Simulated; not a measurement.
# TiSi: structure and electronic properties

This session takes TiSi and sets out to relax cell and atoms and see how the gap depends on the functional.

Computed with an electronic-structure code (DFT PBE, scalar-relativistic, plane waves, PAW, unless a step's input says otherwise).

## 1. The system as given

The structure is orthorhombic, space group Pnma (No. 62). Conventional cell: a = 6.512 Å, b = 3.632 Å, c = 4.993 Å, α = 90.00°, β = 90.00°, γ = 90.00°. Ti (site symmetry m) has 7 Si at 2.56 to 2.76 Å as nearest neighbours. Si (site symmetry m) is surrounded by 2 Si at 2.39 Å and 7 Ti at 2.56 to 2.76 Å.

Coordinates:

```
CELL_PARAMETERS angstrom
6.51223 0.00000 0.00000
0.00000 3.63174 0.00000
0.00000 0.00000 4.99348
ATOMIC_POSITIONS crystal
Ti 0.67568 0.25000 0.37178
Ti 0.32432 0.75000 0.62822
Ti 0.82432 0.75000 0.87178
Ti 0.17568 0.25000 0.12822
Si 0.54393 0.25000 0.85540
Si 0.45607 0.75000 0.14460
Si 0.95607 0.75000 0.35540
Si 0.04393 0.25000 0.64460
```

The structure comes from the Materials Project (structure only).

## 2. Quick check of gap, pressure and forces

Input file input.yaml:

```yaml
crystal:
  lattice:
    - [6.51223075, 0.0, 0.0]
    - [0.0, 3.63174164, 0.0]
    - [0.0, 0.0, 4.99348361]
  atoms:
    - { symbol: Ti, position: [0.67568383, 0.25, 0.37178419] }
    - { symbol: Ti, position: [0.32431617, 0.75, 0.62821581] }
    - { symbol: Ti, position: [0.82431617, 0.75, 0.87178419] }
    - { symbol: Ti, position: [0.17568383, 0.25, 0.12821581] }
    - { symbol: Si, position: [0.54392999, 0.25, 0.85539789] }
    - { symbol: Si, position: [0.45607001, 0.75, 0.14460211] }
    - { symbol: Si, position: [0.95607001, 0.75, 0.35539789] }
    - { symbol: Si, position: [0.04392999, 0.25, 0.64460211] }
basis:
  ecutwfc: 420
kpoints:
  mp_grid: { grid: [4, 6, 4] }
hamiltonian:
  xc: pbe
scf:
  occupations: { method: gaussian, width: 0.1 }
output:
  forces: true
  stress: true
  eigenvalues: true
```

The run is started by

```
$ dft run input.yaml --threads 2 --pin off --max-ram 5120MiB --backend cpu --events-out ev --progress --plain --runs-dir out
```

Output, shortened:

```text
Warning: RAYON_NUM_THREADS=2 ignored (pool sized by the plan → 2); use --threads N
[...]
Pseudopotentials: kind: paw
Pseudopotential: Ti, paw, valence charge 12, recommended cutoff 420 eV (normal), Ti.paw
Pseudopotential: Si, paw, valence charge 4, recommended cutoff 420 eV (normal), Si.paw
Functional definition: PBE
[...]
Crystal: 8 atoms, lattice volume = 118.100 Å³
Basis set: ecut = 420 eV, 2293 PW (Γ), exchange–correlation on 90×50×72 points (8 copies of the dense FFT grid, shifted against one another)
Bands: 40, of which v1, the nominal top of the filled ones, is band 32 counted from 1 (31 counted from 0)
Symmetry: 8 space group operations
Space group: Pnma (ITA 62), of the structure as read, at distance tolerance 4.9e-5 Å
[...]
Entropy (-TS):   -0.007356 eV (-0.919 meV/atom)
Fermi energy:    13.019626 eV
[...]
--- Forces (eV/Å), atoms counted from 1 ---
  atom   1  Ti    -0.00150582     0.00000000     0.03082920
  atom   2  Ti     0.00150582    -0.00000000    -0.03082920
  atom   3  Ti     0.00150582    -0.00000000     0.03082920
  atom   4  Ti    -0.00150582     0.00000000    -0.03082920
  atom   5  Si     0.03374627    -0.00000000    -0.12272760
  atom   6  Si    -0.03374627     0.00000000     0.12272760
  atom   7  Si    -0.03374627     0.00000000    -0.12272760
  atom   8  Si     0.03374627    -0.00000000     0.12272760
[...]
--- Stress (GPa, compression-positive) ---
        1.560606      -0.000000      -0.000000
       -0.000000       1.650395       0.000000
       -0.000000       0.000000       1.595604
  P = ⅓ Tr σ = 1.6022 GPa (16.022 kbar)
--- Band table (eV; the first three rows and the last of 36) ---
[...]
```

Wall time 1.6 s (2 threads of AMD EPYC 9R45 (Zen 5), shared host); peak memory 0.5 GiB.

Read-out: pressure 1.6 GPa, largest force 0.13 eV/Å, gap on this mesh none (metal). The gap decides the next run's mesh: 6×10×8 points.

[end of part 1 of 3]
